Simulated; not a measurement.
# Mo3Ru2: from a guess to a relaxed structure

Where does this trial cell of Mo3Ru2 go when cell and atoms are let free?

Computed with an electronic-structure code (DFT PBE, scalar-relativistic, plane waves, PAW, unless a step's input says otherwise).

**1. The starting structure**

It takes space group P6_3/mmc (No. 194, hexagonal). Conventional cell: a = 2.871 Å, b = 2.871 Å, c = 22.615 Å, α = 90.00°, β = 90.00°, γ = 120.00°. Mo (site symmetry -6m2) is surrounded by 12 Mo at 2.80 to 2.87 Å. Mo (site symmetry 3m) has 3 Ru at 2.80 Å and 9 Mo at 2.80 to 2.87 Å as nearest neighbours. Ru (site symmetry 3m) is surrounded by 3 Mo at 2.80 Å and 9 Ru at 2.80 to 2.87 Å.

Structure file:

```
Mo Ru
1.0
     2.87093    0.00000    0.00000
    -1.43547    2.48630    0.00000
     0.00000    0.00000   22.61462
Mo Ru
6 4
Direct
  0.33333 0.66667 0.75000
  0.33333 0.66667 0.15000
  0.33333 0.66667 0.35000
  0.66667 0.33333 0.85000
  0.66667 0.33333 0.25000
  0.66667 0.33333 0.65000
  0.33333 0.66667 0.95000
  0.33333 0.66667 0.55000
  0.66667 0.33333 0.05000
  0.66667 0.33333 0.45000
```

The start is an ordering of an alloy on its end members' structure types: elements ordered on the sites of the Os type, Ru/Mo on Os (P6_3/mmc, No. 194).

**2. The guess as it stands, on a coarse mesh**

The input, input.yaml:

```yaml
crystal:
  lattice:
    - [2.87093293, 0.0, 0.0]
    - [-1.43546646, 2.48630085, 0.0]
    - [0.0, 0.0, 22.61462377]
  atoms:
    - { symbol: Mo, position: [0.33333333, 0.66666667, 0.75] }
    - { symbol: Mo, position: [0.33333333, 0.66666667, 0.15] }
    - { symbol: Mo, position: [0.33333333, 0.66666667, 0.35] }
    - { symbol: Mo, position: [0.66666667, 0.33333333, 0.85] }
    - { symbol: Mo, position: [0.66666667, 0.33333333, 0.25] }
    - { symbol: Mo, position: [0.66666667, 0.33333333, 0.65] }
    - { symbol: Ru, position: [0.33333333, 0.66666667, 0.95] }
    - { symbol: Ru, position: [0.33333333, 0.66666667, 0.55] }
    - { symbol: Ru, position: [0.66666667, 0.33333333, 0.05] }
    - { symbol: Ru, position: [0.66666667, 0.33333333, 0.45] }
basis:
  ecutwfc: 420
kpoints:
  mp_grid: { grid: [6, 6, 1] }
hamiltonian:
  xc: pbe
scf:
  occupations: { method: gaussian, width: 0.1 }
  lower_state_search: "off"
output:
  forces: true
  stress: true
  eigenvalues: true
```

Command:

```console
> dft run input.yaml --threads 1 --pin off --max-ram 2560MiB --backend cpu --events-out ev --progress --plain --runs-dir out
```

Standard output (excerpt; [...] marks lines left out):

```text
Warning: RAYON_NUM_THREADS=1 ignored (pool sized by the plan → 1); use --threads N
[...]
Pseudopotentials: kind: paw
Pseudopotential: Mo, paw, valence charge 14, recommended cutoff 420 eV (normal), Mo.paw
Pseudopotential: Ru, paw, valence charge 16, recommended cutoff 420 eV (normal), Ru.paw
Functional definition: PBE
[...]
Crystal: 10 atoms, lattice volume = 161.423 Å³
Basis set: ecut = 420 eV, 3171 PW (Γ), exchange–correlation on 40×40×320 points (8 copies of the dense FFT grid, shifted against one another)
Bands: 89, of which v1, the nominal top of the filled ones, is band 74 counted from 1 (73 counted from 0)
Symmetry: 24 space group operations
Space group: P63/mmc (ITA 194), of the structure as read, at distance tolerance 5.4e-5 Å
[...]
Entropy (-TS):   -0.069242 eV (-6.924 meV/atom)
Fermi energy:    19.553362 eV
[...]
--- Forces (eV/Å), atoms counted from 1 ---
  atom   1  Mo     0.00000000     0.00000000    -0.00000000
  atom   2  Mo     0.00000000     0.00000000    -1.40123214
  atom   3  Mo     0.00000000     0.00000000     1.40123214
  atom   4  Mo     0.00000000    -0.00000000     1.40123214
  atom   5  Mo    -0.00000000    -0.00000000     0.00000000
  atom   6  Mo     0.00000000    -0.00000000    -1.40123214
  atom   7  Ru    -0.00000000    -0.00000000    -0.02166944
  atom   8  Ru    -0.00000000    -0.00000000     0.02166944
[...]
--- Stress (GPa, compression-positive) ---
      -16.266849      -0.000000      -0.000000
       -0.000000     -16.266849      -0.000000
       -0.000000      -0.000000     -11.728349
  P = ⅓ Tr σ = -14.7540 GPa (-147.540 kbar)
--- Band table (eV; the first three rows and the last of 7) ---
[...]
```

It took 2.6 s on 1 thread of Intel Xeon 6975P-C (Granite Rapids), shared host; peak memory 0.52 GiB.

Read-out: pressure -14.8 GPa, largest force 1.40 eV/Å, gap on this mesh none (metal). A cheap, loose relaxation comes first.

[end of part 1 of 3]
